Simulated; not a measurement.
# InF3: relaxation and properties, part 3 of 4

The task, for InF3: find the equilibrium cell, see whether it has a gap, which orbitals make up the states near it and how charge is shared and locate the band edges and the effective masses.

DFT PBE, scalar-relativistic, plane waves, PAW. The steps go on from the part before.

## 5. Static run: bands, density of states and charges

input.yaml reads:

```yaml
crystal:
  lattice:
    - [2.7882338532, 1.6097875657, 4.8642673948]
    - [-2.7882338532, 1.6097875657, 4.8642673948]
    - [0.0, -3.2195751314, 4.8642673948]
  atoms:
    - { symbol: In, position: [0.0, 0.0, 0.0] }
    - { symbol: In, position: [0.5, 0.5, 0.5] }
    - { symbol: F, position: [0.8563813364, 0.6436186636, 0.25] }
    - { symbol: F, position: [0.25, 0.8563813364, 0.6436186636] }
    - { symbol: F, position: [0.6436186636, 0.25, 0.8563813364] }
    - { symbol: F, position: [0.1436186636, 0.3563813364, 0.75] }
    - { symbol: F, position: [0.75, 0.1436186636, 0.3563813364] }
    - { symbol: F, position: [0.3563813364, 0.75, 0.1436186636] }
basis:
  ecutwfc: 420
kpoints:
  mp_grid: { grid: [6, 6, 6] }
  band_path:
    path:
      - [[0.0, 0.0, 0.0], [0.5, 0.5, 0.5], [0.76031852, 0.23968148, 0.5]]
      - [[0.5, -0.23968148, 0.23968148], [0.5, 0.0, 0.0], [0.0, 0.0, 0.0], [0.36984074, -0.36984074, 0.0]]
      - [[0.63015926, 0.0, 0.36984074], [0.5, 0.0, 0.5], [0.0, 0.0, 0.0]]
    npoints: 14
hamiltonian:
  xc: pbe
scf:
  occupations: { method: gaussian, width: 0.02 }
  n_extra_bands: 20
output:
  forces: true
  stress: true
  eigenvalues: true
  populations: true
  dos: { projected: true, de: 0.02, nscf_kmesh: { grid: [9, 9, 9] } }
  bader: true
  write_density: true
  write_potential: true
  elf: true
  volumetric_format: npy
```

Command:

```bash
> dft run input.yaml --threads 2 --pin off --max-ram 5120MiB --backend cpu --events-out ev --progress --plain --runs-dir out
```

Output:

```text
Warning: RAYON_NUM_THREADS=2 ignored (pool sized by the plan → 2); use --threads N
scf.n_extra_bands = 20 over 34 filled bands (N_el = 68.0): the run solves 54 bands
Engine: dft, aarch64-unknown-linux-gnu
Pseudopotentials: kind: paw
Pseudopotential: In, paw, valence charge 13, recommended cutoff 420 eV (normal), In.paw
Pseudopotential: F, paw, valence charge 7, recommended cutoff 420 eV (normal), F.paw
Functional definition: PBE
  parameter kappa = 0.804
  parameter beta = 0.06672455060314922
  exchange = pbe_x(kappa = kappa, mu = beta*pi^2/3)
  correlation = pbe_c(beta = beta)
Crystal: 8 atoms, lattice volume = 130.999 Å³
Basis set: ecut = 420 eV, 2579 PW (Γ), exchange–correlation on 80×80×80 points (8 copies of the dense FFT grid, shifted against one another)
Bands: 54, of which v1, the nominal top of the filled ones, is band 34 counted from 1 (33 counted from 0)
Symmetry: 12 space group operations
Space group: R-3c (ITA 167), of the structure as read, at distance tolerance 5.1e-5 Å
k-points: 32 of 216
Non-local potential: In, projectors of the file, l = 0: 2, l = 1: 2, l = 2: 2, l = 3: 2
Non-local potential: F, projectors of the file, l = 0: 2, l = 1: 2, l = 2: 1
PAW form: soft (Blöchl's): semilocal exchange-correlation on the pseudo side does not see the compensation charge
PAW one-centre angular grid: In, 590 points (default); XC on 64 Gauss nodes
PAW one-centre angular grid: F, 110 points (default); XC on 64 Gauss nodes
Initial density: superposition of atomic densities (neutral atoms: chi_scale 0, normalization atom), corrected by the library's trained network
Initial wavefunctions: pseudopotential atomic-orbital guess
Functional: x = pbe(κ = 0.804, μ = 0.2195149727645171), c = pbe(β = 0.06672455060314922)
SCF iter   1: F=—  HF=-16049.192881 eV  |F-HF|=—  |Δ(HF+E_count)|=         —  Δρ=8.71e-4  dr2=7.22e-4  ethr=1.77e-3  ⟨swp⟩=6.0  Hψ=7536  notcnv=0  defer=196
preconditioner: auto → Resta (q_TF=auto, 2.446 Å⁻¹)  ε∞=2.5  [insulator: Δε(μ)=4.021 eV  Ē_g=21.760 eV  σ=0.020 eV  W_gap=1.00  n_scr=26 (ndim 8)  ℏωp=26.8 eV  f_vac=0.258  D(μ)=0.00/eV (n_scr^D=0)  ε∞_Penn≈2.5]
SCF iter   2: F=—  HF=-16049.194736 eV  |F-HF|=—  |Δ(HF+E_count)|=   1.85e-3  Δρ=5.52e-4  dr2=1.42e-4  ethr=1.06e-6  ⟨swp⟩=2.2  Hψ=3272  notcnv=0  defer=422
SCF iter   3: F=—  HF=-16049.194936 eV  |F-HF|=—  |Δ(HF+E_count)|=   2.00e-4  Δρ=2.21e-4  dr2=3.63e-5  ethr=2.09e-7  ⟨swp⟩=2.0  Hψ=1800  notcnv=0  defer=422
SCF iter   4: F=—  HF=-16049.195049 eV  |F-HF|=—  |Δ(HF+E_count)|=   1.13e-4  Δρ=3.96e-5  dr2=1.01e-6  ethr=5.33e-8  ⟨swp⟩=2.3  Hψ=2214  notcnv=0  defer=422
iter 5 did not close the SCF: its close was put off for the readings that it lacked (scf_convergence_deferred on its scf_iter line)
SCF iter   5: F=-16049.195051 eV  HF=-16049.195051 eV  |F-HF|=2.02e-7  |Δ(HF+E_count)|=   1.63e-6  Δρ=7.96e-6  dr2=8.35e-8  ethr=1.49e-9  ⟨swp⟩=2.1  Hψ=2149  notcnv=0  defer=422
SCF iter   6: F=-16049.195051 eV  HF=-16049.195051 eV  |F-HF|=1.09e-8  |Δ(HF+E_count)|=   2.09e-7  Δρ=1.87e-6  dr2=6.91e-9  ethr=1.23e-10  ⟨swp⟩=14.4  Hψ=13315  notcnv=0
SCF 1 converged in 6 iterations: F = -16049.195051 eV  dr2 = 6.91e-9
NSCF: frozen V_eff on 101 k-points
NSCF: frozen V_eff on 85 k-points
SCF converged after 6 iterations
Free energy (F): -16049.195051 eV
Harris-Foulkes:  -16049.195051 eV  (|F-HF|=1.09e-8)
Internal energy: -16049.195051 eV  (E = F + TS)
E sigma→0 (E₀):  -16049.195051 eV
Fermi energy:    2.292387 eV
--- Per-component energies (eV) ---
  E_band       = -470.441022
  E_kinetic    = 1725.395817
  E_local      = -6959.771626  (includes V_loc(G=0)·N_el)
  E_nonlocal   = 1186.459749
  E_hartree    = 2704.289033
  E_xc         = -900.806135
  E_vxc        = -801.932822  (∫ρ·V_xc dr)
  E_paw        = -9530.425193  (= ΣΔE_a)
  E_vpaw       = -1029.181734  (= ΣTr[D̂ρ^β])
  E_aug_tail   = 0.012339  (compensation charges beyond the density's cutoff)
  E_ewald      = -4274.349035
  E_smearing   = -0.000000  (= −TS)
  E_closure    = 0.000000  (closes the sum)
  Σ components = -16049.195051   (vs F -16049.195051, Δ=0.00e0)
--- Forces (eV/Å), atoms counted from 1 ---
  atom   1  In    -0.00000000     0.00000000     0.00000000
  atom   2  In     0.00000000     0.00000000     0.00000000
  atom   3  F     -0.00020230    -0.00000000     0.00000000
  atom   4  F      0.00010115    -0.00017520    -0.00000000
  atom   5  F      0.00010115     0.00017520     0.00000000
  atom   6  F      0.00020230     0.00000000     0.00000000
  atom   7  F     -0.00010115     0.00017520     0.00000000
  atom   8  F     -0.00010115    -0.00017520    -0.00000000
  max |Σ_I F_I| component: 5.78e-19 eV/Å
--- Stress (GPa, compression-positive) ---
        0.032444       0.000000       0.000000
        0.000000       0.032444       0.000000
        0.000000       0.000000      -0.018607
  P = ⅓ Tr σ = 0.0154 GPa (0.154 kbar)
--- Band table (eV; the first three rows and the last of 32) ---
  k-point 0: bands = ["-19.8319", "-19.4720", "-19.4720", "-19.3481", "-19.3335", "-19.3335", "-10.7633", "-10.7633", "-10.3102", "-10.3102", "-10.2959", "-10.1896", "-10.1896", "-10.1896", "-9.6757", "-9.6757", "-4.8017", "-2.6199", "-2.6199", "-2.4267", "-0.8621", "-0.7365", "-0.7365", "-0.4844", "-0.3890", "-0.1989", "-0.1989", "-0.0421", "0.0058", "0.0058", "0.1029", "0.1029", "0.2810", "0.2810", "4.2967", "9.8166", "10.9430", "11.5415", "11.5415", "11.7404", "13.3482", "14.0424", "14.0424", "14.2764", "14.7833", "15.1197", "15.1197", "16.9996", "16.9996", "19.3164", "20.0962", "21.0915", "21.0915", "21.4350"]
  k-point 1: bands = ["-19.7997", "-19.4651", "-19.4640", "-19.3694", "-19.3541", "-19.3440", "-10.7002", "-10.7000", "-10.3020", "-10.3016", "-10.2882", "-10.1973", "-10.1970", "-10.1961", "-9.7626", "-9.7610", "-4.6864", "-2.8006", "-2.4491", "-2.3123", "-0.8254", "-0.7959", "-0.6823", "-0.5033", "-0.4408", "-0.3272", "-0.1813", "-0.0536", "-0.0244", "0.0019", "0.0401", "0.0423", "0.2534", "0.2712", "4.6662", "9.2039", "11.1874", "11.1959", "11.7867", "12.1700", "13.1940", "13.7677", "13.8778", "14.4374", "14.9414", "15.2723", "15.6372", "17.1399", "17.4856", "19.0476", "19.3594", "20.3095", "20.8159", "21.2539"]
  k-point 2: bands = ["-19.7110", "-19.4698", "-19.4422", "-19.4351", "-19.3777", "-19.3712", "-10.5228", "-10.5217", "-10.2797", "-10.2786", "-10.2675", "-10.2188", "-10.2176", "-10.2144", "-9.9859", "-9.9823", "-4.3541", "-3.2808", "-1.9992", "-1.9606", "-0.9865", "-0.8256", "-0.7870", "-0.5660", "-0.5572", "-0.4759", "-0.1658", "-0.1135", "-0.0968", "-0.0500", "0.0380", "0.0479", "0.1935", "0.2251", "5.5901", "8.0456", "11.0791", "11.7012", "11.7606", "12.4738", "13.1224", "13.2339", "13.7623", "15.1513", "15.3527", "15.7185", "16.4851", "16.7052", "18.0500", "18.5405", "19.5013", "19.5043", "20.1956", "20.3591"]
  k-point 31: bands = ["-19.5973", "-19.5973", "-19.4046", "-19.4046", "-19.4046", "-19.4046", "-10.2710", "-10.2710", "-10.2710", "-10.2710", "-10.2434", "-10.2434", "-10.2434", "-10.2434", "-10.2414", "-10.2414", "-3.7525", "-3.7525", "-1.4425", "-1.4425", "-1.4425", "-1.4425", "-0.6772", "-0.6772", "-0.3100", "-0.3100", "-0.2979", "-0.2979", "-0.2979", "-0.2979", "0.1170", "0.1170", "0.1170", "0.1170", "6.7501", "6.7501", "11.6599", "11.6599", "12.6694", "12.6694", "12.6694", "12.6694", "14.8102", "14.8102", "16.5214", "16.5214", "16.5214", "16.5214", "16.6030", "16.6030", "19.2458", "19.2458", "20.9061", "20.9061"]
--- Löwdin populations: 8 sites ---
  site symbol       q [e]
     0     In     11.4729
     1     In     11.4729
     2      F      7.4775
     3      F      7.4775
     4      F      7.4775
     5      F      7.4775
     6      F      7.4775
     7      F      7.4775
  spilling = 0.002778 (of n_electrons = 68.000000)
--- Bader charges: 8 sites ---
  site symbol  charge [e]  shift [e]
     0     In      2.1636     0.0029
     1     In      2.1636     0.0029
     2      F     -0.7212     0.0010
     3      F     -0.7212     0.0010
     4      F     -0.7212     0.0010
     5      F     -0.7212     0.0010
     6      F     -0.7212     0.0010
     7      F     -0.7212     0.0010
  estimated error of the sums over rays = 2.7e-4 e
```

Wall time 60 s (2 threads of Arm Neoverse V1, shared host); peak memory 0.65 GiB.

Site by site:

| atom | Löwdin electrons | Bader charge (e) | Bader volume (Å³) |
| --- | --- | --- | --- |
| In1 | 11.47 | +2.16 | 11.8 |
| In2 | 11.47 | +2.16 | 11.8 |
| F3 | 7.48 | -0.72 | 17.0 |
| F4 | 7.48 | -0.72 | 17.0 |
| F5 | 7.48 | -0.72 | 17.0 |
| F6 | 7.48 | -0.72 | 17.0 |
| F7 | 7.48 | -0.72 | 17.0 |
| F8 | 7.48 | -0.72 | 17.0 |

The Löwdin counts miss 0.19 of the 68 electrons, which the atomic orbitals do not span, so they are no charges.

bands.tsv at the labelled points (eV, zero at the valence-band top; the bands nearest the gap):

```
point  band 31  band 32  band 33  band 34  band 35  band 36
    Γ    -0.19    -0.19    -0.01    -0.01     4.01     9.53
    T    -0.17    -0.17    -0.17    -0.17     6.46     6.46
   H2    -0.22    -0.22    -0.11    -0.11     7.01     7.01
   H0    -0.22    -0.22    -0.11    -0.11     7.01     7.01
    L    -0.18    -0.18    -0.14    -0.14     6.49     6.49
    Γ    -0.19    -0.19    -0.01    -0.01     4.01     9.53
   S0    -0.28    -0.20    -0.17    -0.06     6.72     7.21
   S2    -0.28    -0.20    -0.17    -0.06     6.72     7.21
    F    -0.24    -0.23    -0.12     0.00     6.39     8.09
    Γ    -0.19    -0.19    -0.01    -0.01     4.01     9.53
```

Highest filled and lowest empty level along the path:

```
distance (1/Å)  highest filled (eV)  lowest empty (eV)
          0.00                -0.01               4.01
          0.18                -0.03               4.28
          0.37                -0.08               4.99
          0.55                -0.14               5.94
          0.73                -0.17               6.49
          0.90                -0.15               6.68
          1.06                -0.13               6.92
          1.23                -0.11               7.01
          1.35                -0.11               6.92
          1.50                -0.12               6.71
          1.66                -0.14               6.54
          1.82                -0.13               6.23
          2.02                -0.06               5.22
          2.21                -0.02               4.43
          2.41                -0.01               4.03
          2.64                -0.01               4.24
          2.87                -0.04               5.11
          3.11                -0.10               6.30
          3.29                -0.06               6.72
          3.38                -0.03               6.56
          3.46                -0.01               6.45
          3.54                 0.00               6.40
          3.70                -0.01               6.22
          3.92                -0.04               5.28
          4.14                -0.02               4.37
          4.36                -0.01               4.01
```

States per cell in windows of 1 eV, from dos.tsv and pdos.tsv (zero at the valence-band top):

| from | to | total | In 5s | F 2p |
| --- | --- | --- | --- | --- |
| -5 | -4 | 1.49 | 0.38 | 1.05 |
| -4 | -3 | 2.35 | 0.42 | 1.76 |
| -3 | -2 | 3.87 | 0.04 | 3.33 |
| -2 | -1 | 7.14 | 0.04 | 6.45 |
| -1 | 0 | 20.77 | 0.03 | 20.26 |
| 0 | 1 | 0.36 | 0.00 | 0.36 |
| 1 | 2 | 0.00 | 0.00 | 0.00 |
| 2 | 3 | 0.00 | 0.00 | 0.00 |
| 3 | 4 | 0.00 | 0.00 | 0.00 |
| 4 | 5 | 0.24 | 0.16 | 0.03 |
| 5 | 6 | 0.66 | 0.39 | 0.12 |
| 6 | 7 | 1.31 | 0.77 | 0.28 |
| 7 | 8 | 1.31 | 0.76 | 0.31 |
| 8 | 9 | 0.45 | 0.26 | 0.11 |
| 9 | 10 | 0.26 | 0.02 | 0.03 |

Below -5 eV lie 32 or so more states.

Axes a, b and c in the maps are those of this run's conventional cell (a, b, c = 5.576, 5.576, 14.593 Å).

Density in a lattice plane of the grid's cell (edges 5.58 and 14.59 Å, at 0.000 of the third edge), which holds In and F.

Values in e/Å³, 12 rows by 6 columns:
```
 0.16  0.10  0.03  0.11  7.40  0.72
 0.01  0.01  0.08  0.08  0.08  0.03
 0.00  0.06  7.93  2.13  0.03  0.01
 0.01  0.01  0.08  0.08  0.08  0.03
 0.16  0.10  0.03  0.11  7.40  0.72
13.37  0.69  0.07  0.02  0.07  0.69
 0.16  0.72  7.40  0.11  0.03  0.10
 0.01  0.03  0.08  0.08  0.08  0.01
 0.00  0.01  0.03  2.13  7.93  0.06
 0.01  0.03  0.08  0.08  0.08  0.01
 0.16  0.72  7.40  0.11  0.03  0.10
13.37  0.69  0.07  0.02  0.07  0.69
```
Columns run along the first of these edges and rows up along the second, over one cell in 6 and 12 even steps from the bottom left corner. Atoms in the plane (fractional): In at (0.00, 0.00), In at (0.00, 0.50), F at (0.61, 0.25), F at (0.39, 0.75).

ELF in the same plane.

Values, 12 rows by 6 columns:
```
0.09 0.06 0.03 0.33 0.76 0.62
0.00 0.01 0.14 0.06 0.14 0.08
0.00 0.33 0.73 0.81 0.04 0.00
0.00 0.01 0.14 0.06 0.14 0.08
0.09 0.06 0.03 0.33 0.76 0.62
0.00 0.18 0.12 0.01 0.12 0.18
0.09 0.62 0.76 0.33 0.03 0.06
0.00 0.08 0.14 0.06 0.14 0.01
0.00 0.00 0.04 0.81 0.73 0.33
0.00 0.08 0.14 0.06 0.14 0.01
0.09 0.62 0.76 0.33 0.03 0.06
0.00 0.18 0.12 0.01 0.12 0.18
```
Columns run along the first of these edges and rows up along the second, over one cell in 6 and 12 even steps from the bottom left corner. Atoms in the plane (fractional): In at (0.00, 0.00), In at (0.00, 0.50), F at (0.61, 0.25), F at (0.39, 0.75).

Both are smooth fields of the valence electrons: close to the nuclei they are not physical.

The highest ELF values outside the cores: 0.84 in the shell around F, 0.6 Å from F; 0.83 beside F, off the lines to its neighbours, 0.6 Å from F.

## 6. Changed: mp_grid.shift [0.5, 0.5, 0.5], xc r2scan, ecutwfc left out

input.yaml reads:

```yaml
crystal:
  lattice:
    - [2.7882338532, 1.6097875657, 4.8642673948]
    - [-2.7882338532, 1.6097875657, 4.8642673948]
    - [0.0, -3.2195751314, 4.8642673948]
  atoms:
    - { symbol: In, position: [0.0, 0.0, 0.0] }
    - { symbol: In, position: [0.5, 0.5, 0.5] }
    - { symbol: F, position: [0.8563813364, 0.6436186636, 0.25] }
    - { symbol: F, position: [0.25, 0.8563813364, 0.6436186636] }
    - { symbol: F, position: [0.6436186636, 0.25, 0.8563813364] }
    - { symbol: F, position: [0.1436186636, 0.3563813364, 0.75] }
    - { symbol: F, position: [0.75, 0.1436186636, 0.3563813364] }
    - { symbol: F, position: [0.3563813364, 0.75, 0.1436186636] }
kpoints:
  mp_grid: { grid: [6, 6, 6], shift: [0.5, 0.5, 0.5] }
hamiltonian:
  xc: r2scan
scf:
  occupations: { method: gaussian, width: 0.02 }
output:
  forces: true
  eigenvalues: true
  stress: true
```

Command:

```bash
> dft run input.yaml --threads 2 --pin off --max-ram 5120MiB --backend cpu --events-out ev --progress --plain --runs-dir out
```

Output (excerpt; [...] marks lines left out):

```text
Warning: RAYON_NUM_THREADS=2 ignored (pool sized by the plan → 2); use --threads N
[...]
Pseudopotentials: kind: paw
Pseudopotential: In, paw, valence charge 13, recommended cutoff 500 eV (meta_gga), In.paw
Pseudopotential: F, paw, valence charge 7, recommended cutoff 500 eV (meta_gga), F.paw
Functional definition: r2SCAN
[...]
Crystal: 8 atoms, lattice volume = 130.999 Å³
[...]
  atom   5  F      0.08690686     0.15052710     0.00000000
  atom   6  F      0.17381372     0.00000000     0.00000000
  atom   7  F     -0.08690686     0.15052710     0.00000000
  atom   8  F     -0.08690686    -0.15052710    -0.00000000
[...]
--- Stress (GPa, compression-positive) ---
       -4.090491       0.000000       0.000000
        0.000000      -4.090491      -0.000000
        0.000000      -0.000000      -4.085604
  P = ⅓ Tr σ = -4.0889 GPa (-40.889 kbar)
--- Band table (eV; the first three rows and the last of 28) ---
[...]
```

It took 11 s on 2 threads of Arm Neoverse V1, shared host; peak memory 0.85 GiB.

| run | ending | energy change | pressure (GPa) | gap (eV) | force (eV/Å) | cycles | time |
| --- | --- | --- | --- | --- | --- | --- | --- |
| step 5 | converged | - | 0.0 | 4.01 | 0.00 | 6 | 60 s |
| variant | converged | not comparable | -4.1 | 4.93 | 0.17 | 6 | 11 s |

Total energies don't compare across a change of functional; the pressure goes from 0.0 to -4.1 GPa, the gap on the mesh goes from 4.01 to 4.93 eV and the largest force goes from 0.00 to 0.17 eV/Å. The k-point mesh and cutoff changed too.

## 7. Seeking the band edges over the whole zone

input.yaml reads:

```yaml
crystal:
  lattice:
    - [2.7882338532, 1.6097875657, 4.8642673948]
    - [-2.7882338532, 1.6097875657, 4.8642673948]
    - [0.0, -3.2195751314, 4.8642673948]
  atoms:
    - { symbol: In, position: [0.0, 0.0, 0.0] }
    - { symbol: In, position: [0.5, 0.5, 0.5] }
    - { symbol: F, position: [0.8563813364, 0.6436186636, 0.25] }
    - { symbol: F, position: [0.25, 0.8563813364, 0.6436186636] }
    - { symbol: F, position: [0.6436186636, 0.25, 0.8563813364] }
    - { symbol: F, position: [0.1436186636, 0.3563813364, 0.75] }
    - { symbol: F, position: [0.75, 0.1436186636, 0.3563813364] }
    - { symbol: F, position: [0.3563813364, 0.75, 0.1436186636] }
basis:
  ecutwfc: 420
kpoints:
  mp_grid: { grid: [6, 6, 6] }
  band_path: { path: [VBM, CBM], npoints: 2 }
hamiltonian:
  xc: pbe
scf:
  occupations: { method: gaussian, width: 0.02 }
output:
  forces: false
  stress: false
  eigenvalues: true
checkpoint:
  read: start.run
  write: ck
  compress: false
  write_wavefunctions: false
  write_every: 100000
```

Command:

```bash
> dft run input.yaml --threads 2 --pin off --max-ram 5120MiB --backend cpu --events-out ev --progress --plain --runs-dir out
```

Output (excerpt; [...] marks lines left out):

```text
[...]
SCF converged after 2 iterations
Free energy (F): -16049.195436 eV
[...]
E sigma→0 (E₀):  -16049.195436 eV
Fermi energy:    2.292323 eV
[...]
--- Band table (eV; the first three rows and the last of 32) ---
[...]
```

It took 13 s on 2 threads of Arm Neoverse V1, shared host; peak memory 0.43 GiB.

start.run is the saved state of the run that this one goes on from.

[end of part 3 of 4]
